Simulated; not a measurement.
# TaRu: the cost of one run

Computed with an electronic-structure code (DFT PBE, scalar-relativistic, plane waves, PAW, unless a step's input says otherwise).

### 1 The system as given

It takes space group Pm-3m (No. 221, cubic). Conventional cell: a = 3.187 Å, b = 3.187 Å, c = 3.187 Å, α = 90.00°, β = 90.00°, γ = 90.00°. Ta (site symmetry m-3m) is surrounded by 8 Ru at 2.76 Å. Ru (site symmetry m-3m) has 8 Ta at 2.76 Å as nearest neighbours.

Coordinates:

```
CELL_PARAMETERS angstrom
3.18700 0.00000 0.00000
0.00000 3.18700 0.00000
0.00000 0.00000 3.18700
ATOMIC_POSITIONS crystal
Ta 0.50000 0.50000 0.50000
Ru 0.00000 0.00000 0.00000
```

The start is a polymorph listed in a database, not an invented cell.

### 2 A first look at the guess

File input.yaml:

```yaml
crystal:
  lattice:
    - [3.18700004, 0.0, 0.0]
    - [0.0, 3.18700004, 0.0]
    - [0.0, 0.0, 3.18700004]
  atoms:
    - { symbol: Ta, position: [0.5, 0.5, 0.5] }
    - { symbol: Ru, position: [0.0, 0.0, 0.0] }
basis:
  ecutwfc: 420
kpoints:
  mp_grid: { grid: [6, 6, 6] }
hamiltonian:
  xc: pbe
scf:
  occupations: { method: gaussian, width: 0.1 }
  lower_state_search: "off"
output:
  forces: true
  stress: true
  eigenvalues: true
```

Command:

```console
dft run input.yaml --threads 1 --pin off --max-ram 2560MiB --backend cpu --events-out ev --progress --plain --runs-dir out
```

What time and memory should one allow on 1 thread of Intel Xeon at 2.70GHz, shared host?

About 1.1 s, with a peak of 0.31 GiB.
